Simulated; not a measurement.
# BaTe: a listed cell, distorted in several ways, part 2 of 2

How do energy, forces, pressure and gap of BaTe change under random distortions, swapped elements, distortions that keep the symmetry? Each case is one self-consistent run.

DFT PBE, scalar-relativistic, plane waves, PAW. Earlier steps stand in the parts before.

## (6) A change within the space group

What differs from the listed cell: strain xx, yy, zz, yz, xz, xy = +2.6, +2.6, +2.6, +0.0, +0.0, +0.0 %.

input.yaml reads:

```yaml
crystal:
  lattice:
    - [4.3738868612, 0.0, 0.0]
    - [0.0, 4.3738868612, 0.0]
    - [0.0, 0.0, 4.3738868612]
  atoms:
    - { symbol: Ba, position: [0.0, 0.0, 0.0] }
    - { symbol: Te, position: [0.5, 0.5, 0.5] }
basis:
  ecutwfc: 420
kpoints:
  mp_grid: { grid: [6, 6, 6] }
hamiltonian:
  xc: pbe
scf:
  occupations: { method: gaussian, width: 0.02 }
output:
  forces: true
  stress: true
  eigenvalues: true
  populations: true
  write_density: true
  write_potential: true
  elf: true
  volumetric_format: npy
```

Launch:

```bash
$ dft run input.yaml --threads 1 --pin off --max-ram 1331MiB --backend cpu --events-out ev --progress --plain --runs-dir out
```

The program printed:

```text
Warning: RAYON_NUM_THREADS=1 ignored (pool sized by the plan → 1); use --threads N
Engine: dft, x86_64-unknown-linux-gnu
Pseudopotentials: kind: paw
Pseudopotential: Ba, paw, valence charge 10, recommended cutoff 420 eV (normal), Ba.paw
Pseudopotential: Te, paw, valence charge 16, recommended cutoff 420 eV (normal), Te.paw
Functional definition: PBE
  parameter kappa = 0.804
  parameter beta = 0.06672455060314922
  exchange = pbe_x(kappa = kappa, mu = beta*pi^2/3)
  correlation = pbe_c(beta = beta)
Crystal: 2 atoms, lattice volume = 83.676 Å³
Basis set: ecut = 420 eV, 1647 PW (Γ), exchange–correlation on 60×60×60 points (8 copies of the dense FFT grid, shifted against one another)
Bands: 17, of which v1, the nominal top of the filled ones, is band 13 counted from 1 (12 counted from 0)
Symmetry: 48 space group operations
Space group: Pm-3m (ITA 221), of the structure as read, at distance tolerance 4.4e-5 Å
k-points: 20 of 216
Non-local potential: Ba, projectors of the file, l = 0: 3, l = 1: 2, l = 2: 2, l = 3: 2
Non-local potential: Te, projectors of the file, l = 0: 2, l = 1: 2, l = 2: 2, l = 3: 2
PAW form: soft (Blöchl's): semilocal exchange-correlation on the pseudo side does not see the compensation charge
PAW one-centre angular grid: Ba, 194 points (default); XC on 64 Gauss nodes
PAW one-centre angular grid: Te, 590 points (default); XC on 64 Gauss nodes
Initial density: superposition of atomic densities (neutral atoms: chi_scale 0, normalization atom), corrected by the library's trained network
Initial wavefunctions: pseudopotential atomic-orbital guess
Functional: x = pbe(κ = 0.804, μ = 0.2195149727645171), c = pbe(β = 0.06672455060314922)
SCF iter   1: F=—  HF=-12932.747148 eV  |F-HF|=—  |Δ(HF+E_count)|=         —  Δρ=1.02e-3  dr2=4.35e-4  ethr=1.77e-3  ⟨swp⟩=9.6  Hψ=2284  notcnv=0
preconditioner: auto → Resta (q_TF=auto, 2.245 Å⁻¹)  ε∞=2.9  [insulator: Δε(μ)=1.026 eV  Ē_g=10.909 eV  σ=0.020 eV  W_gap=1.00  n_scr=18 (ndim 8)  ℏωp=15.2 eV  f_vac=0.000  D(μ)=0.00/eV (n_scr^D=0)  ε∞_Penn≈2.9]
SCF iter   2: F=—  HF=-12932.748936 eV  |F-HF|=—  |Δ(HF+E_count)|=   1.79e-3  Δρ=6.78e-4  dr2=4.14e-4  ethr=1.67e-6  ⟨swp⟩=3.0  Hψ=938  notcnv=0
SCF iter   3: F=—  HF=-12932.749658 eV  |F-HF|=—  |Δ(HF+E_count)|=   7.22e-4  Δρ=2.79e-4  dr2=4.69e-5  ethr=1.59e-6  ⟨swp⟩=2.0  Hψ=482  notcnv=0
SCF iter   4: F=—  HF=-12932.749790 eV  |F-HF|=—  |Δ(HF+E_count)|=   1.32e-4  Δρ=1.22e-4  dr2=1.04e-5  ethr=1.80e-7  ⟨swp⟩=2.0  Hψ=468  notcnv=0
SCF iter   5: F=—  HF=-12932.749820 eV  |F-HF|=—  |Δ(HF+E_count)|=   2.98e-5  Δρ=5.76e-5  dr2=6.27e-6  ethr=3.99e-8  ⟨swp⟩=2.0  Hψ=465  notcnv=0
SCF iter   6: F=—  HF=-12932.749820 eV  |F-HF|=—  |Δ(HF+E_count)|=   3.33e-7  Δρ=2.24e-5  dr2=1.19e-6  ethr=2.41e-8  ⟨swp⟩=2.0  Hψ=397  notcnv=0
SCF iter   7: F=-12932.749819 eV  HF=-12932.749819 eV  |F-HF|=2.75e-8  |Δ(HF+E_count)|=   3.96e-7  Δρ=3.60e-6  dr2=3.14e-8  ethr=3.85e-10  ⟨swp⟩=7.1  Hψ=2364  notcnv=0
SCF 1 converged in 7 iterations: F = -12932.749819 eV  dr2 = 3.14e-8
SCF converged after 7 iterations
Free energy (F): -12932.749819 eV
Harris-Foulkes:  -12932.749819 eV  (|F-HF|=2.75e-8)
Internal energy: -12932.749819 eV  (E = F + TS)
E sigma→0 (E₀):  -12932.749819 eV
Fermi energy:    7.984248 eV
--- Per-component energies (eV) ---
  E_band       = -324.589263
  E_kinetic    = 347.311507
  E_local      = -1759.273572  (includes V_loc(G=0)·N_el)
  E_nonlocal   = -253.301435
  E_hartree    = 998.556391
  E_xc         = -292.312439
  E_vxc        = -239.694982  (∫ρ·V_xc dr)
  E_paw        = -9888.628877  (= ΣΔE_a)
  E_vpaw       = -416.735615  (= ΣTr[D̂ρ^β])
  E_aug_tail   = -0.000172  (compensation charges beyond the density's cutoff)
  E_ewald      = -2085.101222
  E_smearing   = -0.000000  (= −TS)
  E_closure    = -0.000000  (closes the sum)
  Σ components = -12932.749819   (vs F -12932.749819, Δ=0.00e0)
--- Forces (eV/Å), atoms counted from 1 ---
  atom   1  Ba    -0.00000000    -0.00000000     0.00000000
  atom   2  Te     0.00000000     0.00000000     0.00000000
  max |Σ_I F_I| component: 3.00e-29 eV/Å
--- Stress (GPa, compression-positive) ---
       -2.358546      -0.000000       0.000000
       -0.000000      -2.358546       0.000000
        0.000000       0.000000      -2.358546
  P = ⅓ Tr σ = -2.3585 GPa (-23.585 kbar)
--- Band table (eV; the first three rows and the last of 20) ---
  k-point 0: bands = ["-27.9634", "-27.9634", "-27.9634", "-27.9604", "-27.9604", "-20.6965", "-5.7359", "-5.7359", "-5.7359", "-2.6106", "7.1264", "7.1264", "7.1264", "8.4969", "8.4969", "9.5072", "11.9042"]
  k-point 1: bands = ["-27.9635", "-27.9635", "-27.9634", "-27.9604", "-27.9602", "-20.6920", "-5.8441", "-5.7268", "-5.7268", "-2.4720", "6.0759", "7.0364", "7.0364", "8.6351", "9.1933", "10.4913", "11.9596"]
  k-point 2: bands = ["-27.9636", "-27.9636", "-27.9634", "-27.9604", "-27.9596", "-20.6830", "-6.0424", "-5.7086", "-5.7086", "-2.1940", "4.8908", "6.8568", "6.8568", "8.9804", "10.5974", "11.8639", "12.1516"]
  k-point 19: bands = ["-27.9639", "-27.9639", "-27.9639", "-27.9587", "-27.9587", "-20.6448", "-5.9452", "-5.9452", "-5.9452", "-1.8402", "4.9426", "4.9426", "4.9426", "11.9704", "11.9704", "11.9704", "13.3314"]
--- Löwdin populations: 2 sites ---
  site symbol       q [e]
     0     Ba      8.4501
     1     Te     17.2239
  spilling = 0.012536 (of n_electrons = 26.000000)
```

Wall time 5.7 s (1 thread of an x86-64 CPU, shared host); peak memory 0.36 GiB.

Per atom:

```
atom  Löwdin electrons
 Ba1              8.45
 Te2             17.22
```

The Löwdin counts miss 0.33 of the 26 electrons, which the atomic orbitals do not span, so they are no charges.

Density in a lattice plane of the grid's cell (edges 4.37 and 4.37 Å, at 0.000 of the third edge), which holds Ba.

Ten even steps from '0' (0.02 e/Å³) to '9' (1.34 e/Å³):
```
347996310000000001369974
789985210000000001258998
999853100000000000135899
776532100000000000123567
433211000000000000011233
111000000000000000000011
000000000000000000000000
000000000000000000000000
000000000000000000000000
000000000000000000000000
000000000000000000000000
000000000000000000000000
000000000000000000000000
111000000000000000000011
433211000000000000011233
776532100000000000123567
999853100000000000135899
789985210000000001258998
347996310000000001369974
126997410000000001479962
```
Columns run along the first of these edges and rows up along the second, over one cell in 24 and 20 even steps from the bottom left corner. Atoms in the plane (fractional): Ba at (0.00, 0.00).

ELF in the same plane.

Values, 12 rows by 12 columns:
```
0.17 0.53 0.86 0.75 0.22 0.02 0.02 0.02 0.22 0.75 0.86 0.53
0.82 0.86 0.83 0.50 0.09 0.03 0.04 0.03 0.09 0.50 0.83 0.86
0.81 0.75 0.50 0.16 0.05 0.06 0.07 0.06 0.05 0.16 0.50 0.75
0.31 0.22 0.09 0.05 0.06 0.08 0.09 0.08 0.06 0.05 0.09 0.22
0.02 0.02 0.03 0.06 0.08 0.10 0.10 0.10 0.08 0.06 0.03 0.02
0.01 0.02 0.04 0.07 0.09 0.10 0.10 0.10 0.09 0.07 0.04 0.02
0.02 0.02 0.03 0.06 0.08 0.10 0.10 0.10 0.08 0.06 0.03 0.02
0.31 0.22 0.09 0.05 0.06 0.08 0.09 0.08 0.06 0.05 0.09 0.22
0.81 0.75 0.50 0.16 0.05 0.06 0.07 0.06 0.05 0.16 0.50 0.75
0.82 0.86 0.83 0.50 0.09 0.03 0.04 0.03 0.09 0.50 0.83 0.86
0.17 0.53 0.86 0.75 0.22 0.02 0.02 0.02 0.22 0.75 0.86 0.53
0.05 0.17 0.82 0.81 0.31 0.02 0.01 0.02 0.31 0.81 0.82 0.17
```
Columns run along the first of these edges and rows up along the second, over one cell in 12 and 12 even steps from the bottom left corner. Atoms in the plane (fractional): Ba at (0.00, 0.00).

Both are smooth fields of the valence electrons: close to the nuclei they are not physical.

The highest ELF values outside the cores: 0.75 beside Te, off the lines to its neighbours, 1.4 Å from Te.

## (7) A random distortion, cell strained

What differs from the listed cell: strain xx, yy, zz, yz, xz, xy = -1.0, +2.7, +4.4, +0.3, +0.1, -2.0 %; atoms moved by 0.06 Å root mean square, at most 0.06 Å.

input.yaml reads:

```yaml
crystal:
  lattice:
    - [4.2217594497, -0.0841837035, 0.0046460879]
    - [-0.0841837035, 4.3767853381, 0.0121906528]
    - [0.0046460879, 0.0121906528, 4.4503555013]
  atoms:
    - { symbol: Ba, position: [-0.0124294247, -0.0057243858, -0.0032938679] }
    - { symbol: Te, position: [0.5124294247, 0.5057243858, 0.5032938679] }
basis:
  ecutwfc: 420
kpoints:
  mp_grid: { grid: [6, 6, 6] }
hamiltonian:
  xc: pbe
scf:
  occupations: { method: gaussian, width: 0.02 }
output:
  forces: true
  stress: true
  eigenvalues: true
```

Launch:

```bash
$ dft run input.yaml --threads 1 --pin off --max-ram 1331MiB --backend cpu --events-out ev --progress --plain --runs-dir out
```

The program printed:

```text
Warning: RAYON_NUM_THREADS=1 ignored (pool sized by the plan → 1); use --threads N
[... 9 set-up lines as earlier in the session ...]
Crystal: 2 atoms, lattice volume = 82.200 Å³
Basis set: ecut = 420 eV, 1621 PW (Γ), exchange–correlation on 60×60×60 points (8 copies of the dense FFT grid, shifted against one another)
Bands: 17, of which v1, the nominal top of the filled ones, is band 13 counted from 1 (12 counted from 0)
Symmetry: 1 space group operations
Space group: P1 (ITA 1), of the structure as read, at distance tolerance 4.3e-5 Å
k-points: 112 of 216 (time reversal used)
[... 8 set-up lines as earlier in the session ...]
SCF iter   1: F=—  HF=-12932.737423 eV  |F-HF|=—  |Δ(HF+E_count)|=         —  Δρ=1.14e-3  dr2=1.00e-3  ethr=1.77e-3  ⟨swp⟩=10.3  Hψ=13159  notcnv=0
preconditioner: auto → Resta (q_TF=auto, 2.252 Å⁻¹)  ε∞=3.0  [insulator: Δε(μ)=0.783 eV  Ē_g=10.929 eV  σ=0.020 eV  W_gap=1.00  n_scr=18 (ndim 8)  ℏωp=15.3 eV  f_vac=0.000  D(μ)=0.00/eV (n_scr^D=0)  ε∞_Penn≈3.0]
SCF iter   2: F=—  HF=-12932.738920 eV  |F-HF|=—  |Δ(HF+E_count)|=   1.50e-3  Δρ=7.12e-4  dr2=4.72e-4  ethr=3.85e-6  ⟨swp⟩=2.9  Hψ=5006  notcnv=0
SCF iter   3: F=—  HF=-12932.739571 eV  |F-HF|=—  |Δ(HF+E_count)|=   6.51e-4  Δρ=3.03e-4  dr2=7.43e-5  ethr=1.82e-6  ⟨swp⟩=2.0  Hψ=2667  notcnv=0
SCF iter   4: F=—  HF=-12932.739746 eV  |F-HF|=—  |Δ(HF+E_count)|=   1.75e-4  Δρ=6.26e-5  dr2=5.34e-6  ethr=2.86e-7  ⟨swp⟩=2.0  Hψ=2802  notcnv=0
SCF iter   5: F=—  HF=-12932.739746 eV  |F-HF|=—  |Δ(HF+E_count)|=   5.40e-8  Δρ=1.65e-5  dr2=4.10e-7  ethr=2.05e-8  ⟨swp⟩=2.9  Hψ=3322  notcnv=0
SCF iter   6: F=-12932.739746 eV  HF=-12932.739746 eV  |F-HF|=9.67e-9  |Δ(HF+E_count)|=   4.21e-8  Δρ=4.44e-6  dr2=1.63e-8  ethr=3.85e-10  ⟨swp⟩=7.2  Hψ=10681  notcnv=0
SCF 1 converged in 6 iterations: F = -12932.739746 eV  dr2 = 1.63e-8
SCF converged after 6 iterations
Free energy (F): -12932.739746 eV
Harris-Foulkes:  -12932.739746 eV  (|F-HF|=9.67e-9)
Internal energy: -12932.739746 eV  (E = F + TS)
E sigma→0 (E₀):  -12932.739746 eV
Fermi energy:    8.261059 eV
--- Per-component energies (eV) ---
  E_band       = -319.536904
  E_kinetic    = 347.781888
  E_local      = -1742.412503  (includes V_loc(G=0)·N_el)
  E_nonlocal   = -253.234987
  E_hartree    = 992.533428
  E_xc         = -292.523631
  E_vxc        = -239.985257  (∫ρ·V_xc dr)
  E_paw        = -9888.652127  (= ΣΔE_a)
  E_vpaw       = -416.750686  (= ΣTr[D̂ρ^β])
  E_aug_tail   = -0.000190  (compensation charges beyond the density's cutoff)
  E_ewald      = -2096.231624
  E_smearing   = -0.000000  (= −TS)
  E_closure    = -0.000000  (closes the sum)
  Σ components = -12932.739746   (vs F -12932.739746, Δ=0.00e0)
--- Forces (eV/Å), atoms counted from 1 ---
  atom   1  Ba     0.06278439     0.04454542     0.00926701
  atom   2  Te    -0.06291564    -0.04462083    -0.00931485
  max |Σ_I F_I| component: 1.31e-4 eV/Å
--- Stress (GPa, compression-positive) ---
        0.116729       0.104069       0.015661
        0.104069      -2.287634      -0.002779
        0.015661      -0.002779      -3.360917
  P = ⅓ Tr σ = -1.8439 GPa (-18.439 kbar)
--- Band table (eV; the first three rows and the last of 112) ---
  k-point 0: bands = ["-27.7885", "-27.7857", "-27.7775", "-27.7726", "-27.7678", "-20.4581", "-5.5082", "-5.5032", "-5.4808", "-2.4640", "7.1326", "7.2587", "7.5328", "8.6449", "8.7119", "9.8263", "11.9344"]
  k-point 1: bands = ["-27.7885", "-27.7855", "-27.7776", "-27.7726", "-27.7678", "-20.4544", "-5.6129", "-5.4944", "-5.4729", "-2.3211", "6.1334", "7.1435", "7.4711", "8.8230", "9.3903", "10.6892", "12.1074"]
  k-point 2: bands = ["-27.7886", "-27.7851", "-27.7777", "-27.7726", "-27.7677", "-20.4469", "-5.8024", "-5.4773", "-5.4575", "-2.0371", "4.9982", "6.9091", "7.3367", "9.1091", "10.7426", "11.9736", "12.3594"]
  k-point 111: bands = ["-27.7890", "-27.7842", "-27.7781", "-27.7731", "-27.7655", "-20.3998", "-5.8056", "-5.6998", "-5.6630", "-1.6573", "5.0593", "5.0932", "5.1016", "12.0604", "12.1159", "12.4344", "13.4763"]
```

It took 25 s on 1 thread of an x86-64 CPU, shared host; peak memory 0.49 GiB.

## (8) One element swapped, cell strained: Te → S, first probe

The change: S takes all sites of Te, and lengths are scaled by 0.944 as a first guess of the size; strain xx, yy, zz, yz, xz, xy = +3.8, +3.8, +3.8, +0.0, +0.0, +0.0 %.

input.yaml reads:

```yaml
crystal:
  lattice:
    - [4.176270002, 0.0, 0.0]
    - [0.0, 4.176270002, 0.0]
    - [0.0, 0.0, 4.176270002]
  atoms:
    - { symbol: Ba, position: [0.0, 0.0, 0.0] }
    - { symbol: S, position: [0.5, 0.5, 0.5] }
basis:
  ecutwfc: 420
kpoints:
  mp_grid: { grid: [4, 4, 4] }
hamiltonian:
  xc: pbe
scf:
  occupations: { method: gaussian, width: 0.1 }
output:
  forces: true
  stress: true
  eigenvalues: true
```

Launch:

```bash
$ dft run input.yaml --threads 1 --pin off --max-ram 1331MiB --backend cpu --events-out ev --progress --plain --runs-dir out
```

The program printed:

```text
[... 32 lines left out ...]
SCF 1 converged in 7 iterations: F = -6855.015400 eV  dr2 = 5.87e-9
SCF converged after 7 iterations
Free energy (F): -6855.015400 eV
Harris-Foulkes:  -6855.015400 eV  (|F-HF|=4.79e-9)
Internal energy: -6855.015400 eV  (E = F + TS)
E sigma→0 (E₀):  -6855.015400 eV
Fermi energy:    6.401337 eV
--- Per-component energies (eV) ---
  E_band       = -70.485119
  E_kinetic    = 270.572331
  E_local      = -414.488454  (includes V_loc(G=0)·N_el)
  E_nonlocal   = 84.545576
  E_hartree    = 125.500884
  E_xc         = -264.238763
  E_vxc        = -221.698682  (∫ρ·V_xc dr)
  E_paw        = -5825.766050  (= ΣΔE_a)
  E_vpaw       = -40.416990  (= ΣTr[D̂ρ^β])
  E_aug_tail   = -0.000000  (compensation charges beyond the density's cutoff)
  E_ewald      = -831.140925
  E_smearing   = -0.000000  (= −TS)
  E_closure    = 0.000000  (closes the sum)
  Σ components = -6855.015400   (vs F -6855.015400, Δ=0.00e0)
--- Forces (eV/Å), atoms counted from 1 ---
  atom   1  Ba     0.00000000    -0.00000000    -0.00000000
  atom   2  S      0.00000000    -0.00000000    -0.00000000
  max |Σ_I F_I| component: 2.55e-30 eV/Å
--- Stress (GPa, compression-positive) ---
       -6.585194       0.000000       0.000000
       -0.000000      -6.585194       0.000000
        0.000000       0.000000      -6.585194
  P = ⅓ Tr σ = -6.5852 GPa (-65.852 kbar)
--- Band table (eV; the first three rows and the last of 10) ---
  k-point 0: bands = ["-22.2046", "-7.1402", "-7.1402", "-7.1402", "-4.9855", "5.3619", "5.3619", "5.3619", "7.2722", "7.2722", "7.7863", "11.0678"]
  k-point 1: bands = ["-22.1896", "-7.4421", "-7.1170", "-7.1170", "-4.7431", "4.0771", "5.2210", "5.2210", "7.5646", "8.5987", "9.3125", "11.0011"]
  k-point 2: bands = ["-22.1744", "-7.7009", "-7.0935", "-7.0935", "-4.5286", "3.2868", "5.0761", "5.0761", "7.9581", "10.2949", "11.0230", "11.1825"]
  k-point 9: bands = ["-22.1174", "-7.4436", "-7.4436", "-7.4436", "-4.5228", "3.6276", "3.6276", "3.6276", "11.2381", "11.2381", "11.2381", "11.6687"]
```

Wall time 2.1 s (1 thread of an x86-64 CPU, shared host); peak memory 0.32 GiB.

## (9) One element swapped, cell strained: Te → S

Changes to input.yaml since step 8:

```diff
@@ -11,3 +11,3 @@
 kpoints:
-  mp_grid: { grid: [4, 4, 4] }
+  mp_grid: { grid: [8, 8, 8] }
 hamiltonian:
@@ -15,3 +15,3 @@
 scf:
-  occupations: { method: gaussian, width: 0.1 }
+  occupations: { method: gaussian, width: 0.02 }
 output:
```

Launch:

```bash
$ dft run input.yaml --threads 1 --pin off --max-ram 1331MiB --backend cpu --events-out ev --progress --plain --runs-dir out
```

The program printed:

```text
Warning: RAYON_NUM_THREADS=1 ignored (pool sized by the plan → 1); use --threads N
[... 3 set-up lines as earlier in the session ...]
Pseudopotential: S, paw, valence charge 6, recommended cutoff 420 eV (normal), S.paw
[... 5 set-up lines as earlier in the session ...]
Crystal: 2 atoms, lattice volume = 72.839 Å³
Basis set: ecut = 420 eV, 1365 PW (Γ), exchange–correlation on 60×60×60 points (8 copies of the dense FFT grid, shifted against one another)
Bands: 12, of which v1, the nominal top of the filled ones, is band 8 counted from 1 (7 counted from 0)
[... 1 set-up line as earlier in the session ...]
Space group: Pm-3m (ITA 221), of the structure as read, at distance tolerance 4.2e-5 Å
k-points: 35 of 512
[... 1 set-up line as earlier in the session ...]
Non-local potential: S, projectors of the file, l = 0: 2, l = 1: 2, l = 2: 2
[... 2 set-up lines as earlier in the session ...]
PAW one-centre angular grid: S, 110 points (default); XC on 64 Gauss nodes
[... 3 set-up lines as earlier in the session ...]
SCF iter   1: F=—  HF=-6855.024713 eV  |F-HF|=—  |Δ(HF+E_count)|=         —  Δρ=8.93e-4  dr2=7.40e-4  ethr=1.77e-3  ⟨swp⟩=9.2  Hψ=3672  notcnv=0
preconditioner: auto → none  [insulator: Δε(μ)=1.754 eV  Ē_g=11.327 eV  σ=0.020 eV  W_gap=1.00  n_scr=6 (ndim 8)  ℏωp=16.3 eV  f_vac=0.000  D(μ)=0.00/eV (n_scr^D=0)  ε∞_Penn≈3.1]
SCF iter   2: F=—  HF=-6855.026939 eV  |F-HF|=—  |Δ(HF+E_count)|=   2.23e-3  Δρ=1.04e-3  dr2=1.65e-3  ethr=4.63e-6  ⟨swp⟩=2.1  Hψ=1101  notcnv=0
SCF iter   3: F=—  HF=-6855.026720 eV  |F-HF|=—  |Δ(HF+E_count)|=   2.19e-4  Δρ=4.35e-4  dr2=2.10e-4  ethr=4.63e-6  ⟨swp⟩=2.0  Hψ=544  notcnv=0
SCF iter   4: F=—  HF=-6855.026952 eV  |F-HF|=—  |Δ(HF+E_count)|=   2.31e-4  Δρ=2.51e-4  dr2=9.84e-5  ethr=1.31e-6  ⟨swp⟩=2.6  Hψ=765  notcnv=0
SCF iter   5: F=—  HF=-6855.027063 eV  |F-HF|=—  |Δ(HF+E_count)|=   1.11e-4  Δρ=8.12e-5  dr2=1.11e-5  ethr=6.15e-7  ⟨swp⟩=1.9  Hψ=495  notcnv=0
SCF iter   6: F=—  HF=-6855.027060 eV  |F-HF|=—  |Δ(HF+E_count)|=   2.69e-6  Δρ=2.55e-5  dr2=1.10e-6  ethr=6.95e-8  ⟨swp⟩=2.0  Hψ=505  notcnv=0
SCF iter   7: F=-6855.027060 eV  HF=-6855.027060 eV  |F-HF|=6.47e-8  |Δ(HF+E_count)|=   2.52e-7  Δρ=6.73e-6  dr2=7.80e-8  ethr=6.25e-10  ⟨swp⟩=3.5  Hψ=1779  notcnv=0
SCF 1 converged in 7 iterations: F = -6855.027060 eV  dr2 = 7.80e-8
SCF converged after 7 iterations
Free energy (F): -6855.027060 eV
Harris-Foulkes:  -6855.027060 eV  (|F-HF|=6.47e-8)
Internal energy: -6855.027060 eV  (E = F + TS)
E sigma→0 (E₀):  -6855.027060 eV
Fermi energy:    6.393672 eV
--- Per-component energies (eV) ---
  E_band       = -70.549066
  E_kinetic    = 270.503498
  E_local      = -414.412542  (includes V_loc(G=0)·N_el)
  E_nonlocal   = 84.558442
  E_hartree    = 125.444647
  E_xc         = -264.215332
  E_vxc        = -221.668374  (∫ρ·V_xc dr)
  E_paw        = -5825.764848  (= ΣΔE_a)
  E_vpaw       = -40.417163  (= ΣTr[D̂ρ^β])
  E_aug_tail   = -0.000000  (compensation charges beyond the density's cutoff)
  E_ewald      = -831.140925
  E_smearing   = -0.000000  (= −TS)
  E_closure    = 0.000000  (closes the sum)
  Σ components = -6855.027060   (vs F -6855.027060, Δ=0.00e0)
--- Forces (eV/Å), atoms counted from 1 ---
  atom   1  Ba     0.00000000     0.00000000     0.00000000
  atom   2  S      0.00000000    -0.00000000    -0.00000000
  max |Σ_I F_I| component: 3.02e-30 eV/Å
--- Stress (GPa, compression-positive) ---
       -6.616449      -0.000000       0.000000
       -0.000000      -6.616449       0.000000
        0.000000       0.000000      -6.616449
  P = ⅓ Tr σ = -6.6164 GPa (-66.164 kbar)
--- Band table (eV; the first three rows and the last of 35) ---
  k-point 0: bands = ["-22.1991", "-7.1350", "-7.1350", "-7.1350", "-5.0005", "5.3495", "5.3495", "5.3495", "7.2720", "7.2720", "7.7818", "11.0709"]
  k-point 1: bands = ["-22.1947", "-7.2298", "-7.1282", "-7.1282", "-4.9248", "4.8556", "5.3090", "5.3090", "7.3508", "7.6616", "8.3005", "11.0260"]
  k-point 2: bands = ["-22.1840", "-7.4380", "-7.1118", "-7.1118", "-4.7575", "4.0677", "5.2093", "5.2093", "7.5648", "8.5979", "9.3063", "11.0026"]
  k-point 34: bands = ["-22.1119", "-7.4386", "-7.4386", "-7.4386", "-4.5388", "3.6186", "3.6186", "3.6186", "11.2347", "11.2347", "11.2347", "11.6666"]
```

Run time: 4.5 s. Hardware: 1 thread of an x86-64 CPU, shared host; peak memory 0.36 GiB.

## (10) Summary of results

The summary covers parts 1 to 2.

```
step                                        case  energy (meV/atom)  pressure (GPa)  largest force (eV/Å)  gap on the mesh (eV)
   2        a distortion that keeps the symmetry               +0.0            -1.9                  0.00                  0.99
   4        a distortion that keeps the symmetry              -15.5            -0.6                  0.00                  0.90
   6             a change within the space group              +11.4            -2.4                  0.00                  1.03
   7          a random distortion, cell strained              +16.5            -1.8                  0.08                  0.77
   9  one element swapped, cell strained: Te → S                n/a            -6.6                  0.00                  1.76
```

Energies are counted from step 2, with the smearing taken to zero. Other atoms or functionals have another zero of energy (n/a). 

What this shows: Among the distorted cells of the listed formula and level the largest force, 0.08 eV/Å, comes in step 7, shared by 2 atoms. The pressure is -0.6 GPa in the smallest cell and -2.4 GPa in the largest; between them shape and moved atoms count too. Among the distorted cells of the listed formula and level the gap runs from 0.77 eV to 1.03 eV. These runs have no spin-orbit coupling; with Te it would split and shift bands.

The gaps are Kohn-Sham values of a semilocal functional, not quasiparticle or optical gaps. Such gaps usually fall short of the measured ones; spin-orbit coupling, left out here, narrows gaps with Te, so the two errors partly cancel.
